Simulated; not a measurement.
# AlH5N2S: a spread of methods and bases

How do the results and run time of AlH5N2S respond when the settings are drawn wide?

The runs use an electronic-structure code, Gaussian basis; the settings change from run to run.

## Step 1: The relaxed structure

The geometry comes from an earlier relaxation with PBE0-D4 in a triple-zeta def2 set; it is a stationary point, not always the lowest conformer.

SMILES `[NH2][Al]([NH2])[SH]`, 9 atoms, charge 0, spin multiplicity 1.

Atoms are counted from 1 here; the program's logs count them from 0.

Bond lengths: N1–Al2 1.765 Å, N1–H5 1.006 Å, N1–H6 1.006 Å, Al2–N3 1.763 Å, Al2–S4 2.191 Å, N3–H7 1.006 Å, N3–H8 1.006 Å, S4–H9 1.344 Å. Angles: Al2–N1–H5 124.9°, Al2–N1–H6 124.9°, H5–N1–H6 110.2°, N1–Al2–N3 121.7°, N1–Al2–S4 120.7°, N3–Al2–S4 117.6°, Al2–N3–H7 124.2°, Al2–N3–H8 125.5°, H7–N3–H8 110.3°, Al2–S4–H9 93.0°.

## Step 2: BHLYP/def2-TZVPP

This run has atoms shaken by 0.15 Å.

Contents of in.yaml:

```yaml
crystal:
  periodic: [false, false, false]
  atoms:
    - {symbol: N, position_ang: [-0.534401, 1.083393, -1.039729]}
    - {symbol: Al, position_ang: [0.039988, -0.061157, 0.380301]}
    - {symbol: N, position_ang: [1.125374, -1.124646, -0.030207]}
    - {symbol: S, position_ang: [-1.565390, -0.474438, 1.562446]}
    - {symbol: H, position_ang: [-1.306809, 1.730788, -0.892464]}
    - {symbol: H, position_ang: [0.092066, 1.634842, -1.553633]}
    - {symbol: H, position_ang: [1.691907, -2.109957, 1.065664]}
    - {symbol: H, position_ang: [1.973840, -1.035315, -0.601122]}
    - {symbol: H, position_ang: [-2.452400, 0.740530, 1.833090]}
basis:
  gaussian: {orbitals: def2-TZVPP}
hamiltonian: {xc: {name: BHLYP}}
output: {forces: true}
```

Launch:

```sh
dft run in.yaml --threads 4 --pin off --events-out ev --progress --plain --max-ram 10444MiB
```

Log (excerpt; [...] marks lines left out):

```text
Functional definition: BHLYP
  name "BHLYP"
  cite "Becke, J. Chem. Phys. 98, 1372 (1993) doi:10.1063/1.464304"
  cite "Becke, Phys. Rev. A 38, 3098 (1988) doi:10.1103/PhysRevA.38.3098"
  cite "Lee, Yang & Parr, Phys. Rev. B 37, 785 (1988) doi:10.1103/PhysRevB.37.785"
[...]
1273 factors; their error is unknown
[...]
mean field -20492.66169469 eV, -753.0914268548 hartree, gradient 4.9e-5 eV, S^2 0.000000; 0 other end points of the search recorded, 0 dependent functions left out
[...]
reference -20492.66187793 eV, -753.0914335887 hartree; 24, 24 occupied and 192, 192 virtual orbitals, 1273 factors
Total energy: -20492.66187793 eV, -753.0914335887 hartree
Atom 0 at    -0.534401     1.083393    -1.039729 Å, force    -0.110426    -0.362497     2.056657 eV/Å
Atom 1 at     0.039988    -0.061157     0.380301 Å, force    -4.984138     6.759125    -2.180970 eV/Å
Atom 2 at     1.125374    -1.124646    -0.030207 Å, force     8.801469    -8.101344     1.707485 eV/Å
Atom 3 at    -1.565390    -0.474438     1.562446 Å, force    -4.147683     1.338267     3.154257 eV/Å
Atom 4 at    -1.306809     1.730788    -0.892464 Å, force     0.231537    -0.776463     0.249296 eV/Å
Atom 5 at     0.092066     1.634842    -1.553633 Å, force     1.081896     0.310158    -0.774045 eV/Å
Atom 6 at     1.691907    -2.109957     1.065664 Å, force    -2.178354     3.609641    -3.859465 eV/Å
Atom 7 at     1.973840    -1.035315    -0.601122 Å, force    -1.061334    -0.302891     0.565731 eV/Å
Atom 8 at    -2.452400     0.740530     1.833090 Å, force     2.367032    -2.473996    -0.918946 eV/Å
Dipole moment:     0.571519     0.267101     0.214273 e Å
```

Wall time 2.2 s (4 threads of Arm Neoverse V2, shared host); peak memory 0.53 GiB.

Largest force 12.084 eV/Å, dipole 3.20 D.

## Step 3: r2SCANh/cc-pVTZ

Options: the search for lower states set to light.

Contents of in.yaml:

```yaml
crystal:
  periodic: [false, false, false]
  atoms:
    - {symbol: N, position_ang: [-0.333367, 1.123465, -1.020110]}
    - {symbol: Al, position_ang: [-0.067311, -0.155269, 0.167345]}
    - {symbol: N, position_ang: [1.403688, -1.127799, 0.168833]}
    - {symbol: S, position_ang: [-1.572721, -0.590682, 1.698035]}
    - {symbol: H, position_ang: [-1.199348, 1.619232, -1.146758]}
    - {symbol: H, position_ang: [0.351506, 1.445464, -1.683627]}
    - {symbol: H, position_ang: [1.646776, -1.784232, 0.891663]}
    - {symbol: H, position_ang: [2.111334, -1.118836, -0.546267]}
    - {symbol: H, position_ang: [-2.251959, 0.542458, 1.453686]}
basis:
  gaussian: {orbitals: cc-pVTZ}
hamiltonian: {xc: {name: r2SCANh}}
scf: {lower_state_search: light}
output: {forces: true}
```

Launched as before.

Log (excerpt; [...] marks lines left out):

```text
Functional definition: r2SCANh
  name "r2SCANh"
  cite "Bursch, Neugebauer, Ehlert & Grimme, J. Chem. Phys. 156, 134105 (2022) doi:10.1063/5.0086040"
  cite "Furness, Kaplan, Ning, Perdew & Sun, J. Phys. Chem. Lett. 11, 8208 (2020) doi:10.1021/acs.jpclett.0c02405"
  cite "Furness, Kaplan, Ning, Perdew & Sun, J. Phys. Chem. Lett. 11, 9248 (2020) doi:10.1021/acs.jpclett.0c03077"
  parent r2scan
[...]
1191 factors; their error is unknown
[...]
mean field -20495.92928285 eV, -753.2115085049 hartree, gradient 6.6e-5 eV, S^2 0.000000; 0 other end points of the search recorded, 0 dependent functions left out
[...]
reference -20495.92929448 eV, -753.2115089323 hartree; 24, 24 occupied and 174, 174 virtual orbitals, 1191 factors
Total energy: -20495.92929448 eV, -753.2115089323 hartree
Atom 0 at    -0.333367     1.123465    -1.020110 Å, force    -0.022505     0.076269    -0.072352 eV/Å
Atom 1 at    -0.067311    -0.155269     0.167345 Å, force     0.000452    -0.004098     0.007062 eV/Å
Atom 2 at     1.403688    -1.127799     0.168833 Å, force     0.091775    -0.062004     0.002075 eV/Å
Atom 3 at    -1.572721    -0.590682     1.698035 Å, force    -0.044442    -0.010961     0.046434 eV/Å
Atom 4 at    -1.199348     1.619232    -1.146758 Å, force     0.084160    -0.014584    -0.019728 eV/Å
Atom 5 at     0.351506     1.445464    -1.683627 Å, force    -0.078876     0.000381     0.035107 eV/Å
Atom 6 at     1.646776    -1.784232     0.891663 Å, force     0.012923     0.040672    -0.077491 eV/Å
Atom 7 at     2.111334    -1.118836    -0.546267 Å, force    -0.033409    -0.027266     0.075682 eV/Å
Atom 8 at    -2.251959     0.542458     1.453686 Å, force    -0.010077     0.001589     0.003212 eV/Å
Dipole moment:     0.231550     0.206015    -0.345239 e Å
```

It took 3.1 s on 4 threads of Arm Neoverse V2, shared host; peak memory 0.48 GiB.

Largest force 0.111 eV/Å, dipole 2.23 D.

## Step 4: B97/cc-pVDZ

in.yaml, as its differences from that of step 3:

```diff
@@ -13,5 +13,3 @@
 basis:
-  gaussian: {orbitals: cc-pVTZ}
-hamiltonian: {xc: {name: r2SCANh}}
-scf: {lower_state_search: light}
-output: {forces: true}
+  gaussian: {orbitals: cc-pVDZ}
+hamiltonian: {xc: {name: B97}}
```

Same command.

Log (excerpt; [...] marks lines left out):

```text
Functional definition: B97
  name "B97"
  cite "Becke, J. Chem. Phys. 107, 8554 (1997) doi:10.1063/1.475007"
[...]
      + integral(e_c_pw_opposite_spin*poly(b97_u_opposite, cos0, cos1, cos2))
863 factors; integrals over basis functions are off by at most 1.4e-3 eV
[...]
mean field -20493.62500137 eV, -753.1268277226 hartree, gradient 4.3e-5 eV, S^2 0.000000; 0 other end points of the search recorded, 0 dependent functions left out
reference -20493.62502634 eV, -753.1268286401 hartree; 24, 24 occupied and 65, 65 virtual orbitals, 863 factors
Total energy: -20493.62502634 eV, -753.1268286401 hartree
```

Wall time 1.6 s (4 threads of Arm Neoverse V2, shared host).

## Step 5: revPBE0/def2-mTZVP

Options: density fitting with cc-pVTZ-jkfit, high accuracy.

in.yaml, as its differences from that of step 4:

```diff
@@ -13,3 +13,5 @@
 basis:
-  gaussian: {orbitals: cc-pVDZ}
-hamiltonian: {xc: {name: B97}}
+  gaussian: {orbitals: def2-mTZVP, fitting: {mean_field: cc-pVTZ-jkfit}}
+hamiltonian: {xc: {name: revPBE0}}
+accuracy: high
+output: {forces: true}
```

Launched as before.

Log (excerpt; [...] marks lines left out):

```text
Functional definition: revPBE0
  name "revPBE0"
  cite "Zhang & Yang, Phys. Rev. Lett. 80, 890 (1998) doi:10.1103/PhysRevLett.80.890"
  cite "Adamo & Barone, J. Chem. Phys. 110, 6158 (1999) doi:10.1063/1.478522"
  cite "Perdew, Burke & Ernzerhof, Phys. Rev. Lett. 77, 3865 (1996) doi:10.1103/PhysRevLett.77.3865"
[...]
550 factors; integrals over basis functions are off by at most 2.0e-1 eV
[...]
mean field -20493.58538110 eV, -753.1253717044 hartree, gradient 2.8e-8 eV, S^2 0.000000; 0 other end points of the search recorded, 0 dependent functions left out
[...]
reference -20493.58538478 eV, -753.1253718395 hartree; 24, 24 occupied and 73, 73 virtual orbitals, 550 factors
Total energy: -20493.58538478 eV, -753.1253718395 hartree
Atom 0 at    -0.333367     1.123465    -1.020110 Å, force    -0.051480     0.056753    -0.021755 eV/Å
Atom 1 at    -0.067311    -0.155269     0.167345 Å, force     0.031870    -0.080183     0.040177 eV/Å
Atom 2 at     1.403688    -1.127799     0.168833 Å, force     0.053349    -0.031488     0.003512 eV/Å
Atom 3 at    -1.572721    -0.590682     1.698035 Å, force    -0.002631    -0.200704     0.131712 eV/Å
Atom 4 at    -1.199348     1.619232    -1.146758 Å, force    -0.098573     0.095725    -0.066748 eV/Å
Atom 5 at     0.351506     1.445464    -1.683627 Å, force     0.075545     0.065826    -0.096596 eV/Å
Atom 6 at     1.646776    -1.784232     0.891663 Å, force     0.064494    -0.094025     0.079324 eV/Å
Atom 7 at     2.111334    -1.118836    -0.546267 Å, force     0.113430    -0.023499    -0.083072 eV/Å
Atom 8 at    -2.251959     0.542458     1.453686 Å, force    -0.186005     0.211594     0.013446 eV/Å
Dipole moment:     0.242422     0.252741    -0.388923 e Å
```

Run time: 1.4 s. Hardware: 4 threads of Arm Neoverse V2, shared host.

Largest force 0.282 eV/Å, dipole 2.51 D.

## Step 6: wB97M-V/def2-SVP

Options: high accuracy.

in.yaml, as its differences from that of step 5:

```diff
@@ -13,4 +13,4 @@
 basis:
-  gaussian: {orbitals: def2-mTZVP, fitting: {mean_field: cc-pVTZ-jkfit}}
-hamiltonian: {xc: {name: revPBE0}}
+  gaussian: {orbitals: def2-SVP}
+hamiltonian: {xc: {name: wB97M-V}}
 accuracy: high
```

Launched as before.

Log (excerpt; [...] marks lines left out):

```text
Functional definition: wB97M-V
  name "wB97M-V"
  cite "Mardirossian & Head-Gordon, J. Chem. Phys. 144, 214110 (2016) doi:10.1063/1.4952647"
  cite "Becke, J. Chem. Phys. 107, 8554 (1997) doi:10.1063/1.475007"
  cite "Vydrov & Van Voorhis, J. Chem. Phys. 133, 244103 (2010) doi:10.1063/1.3521275"
  # Of w^i u^j: cxij and so on, Table III.
[...]
  gx(w, u) = 1 - cx + cx01*u + cx10*w
  gss(w, u) = css00 + css04*u^4 + css10*w + css20*w^2 + css43*w^4*u^3
  gos(w, u) = cos00 + cos10*w + (cos20 + cos21*u)*w^2 + (cos60 + cos61*u)*w^6
[...]
      + integral(e_c_pw_mod_opposite_spin*gos(b97_w_opposite, b97_u_opposite)) + vv10(b, c)
1974 factors; integrals over basis functions are off by at most 2.1e-8 eV
398 factors; integrals over basis functions are off by at most 1.3e-9 eV
[...]
Total energy: -20486.96710270 eV, -752.8821544592 hartree
Atom 0 at    -0.333367     1.123465    -1.020110 Å, force     0.021675    -0.199051     0.214923 eV/Å
Atom 1 at    -0.067311    -0.155269     0.167345 Å, force    -0.055010    -0.053024     0.076907 eV/Å
Atom 2 at     1.403688    -1.127799     0.168833 Å, force    -0.230680     0.162589    -0.002689 eV/Å
Atom 3 at    -1.572721    -0.590682     1.698035 Å, force     0.034130    -0.131816     0.050529 eV/Å
Atom 4 at    -1.199348     1.619232    -1.146758 Å, force    -0.296165     0.205530    -0.090503 eV/Å
Atom 5 at     0.351506     1.445464    -1.683627 Å, force     0.217056     0.146928    -0.245830 eV/Å
Atom 6 at     1.646776    -1.784232     0.891663 Å, force     0.123851    -0.239915     0.243680 eV/Å
Atom 7 at     2.111334    -1.118836    -0.546267 Å, force     0.274064    -0.031940    -0.235209 eV/Å
Atom 8 at    -2.251959     0.542458     1.453686 Å, force    -0.088921     0.140699    -0.011808 eV/Å
Dipole moment:     0.237164     0.229619    -0.364823 e Å
```

It took 21 s on 4 threads of Arm Neoverse V2, shared host; peak memory 0.62 GiB.

Largest force 0.372 eV/Å, dipole 2.36 D.

(Continued in part 2 of 2.)
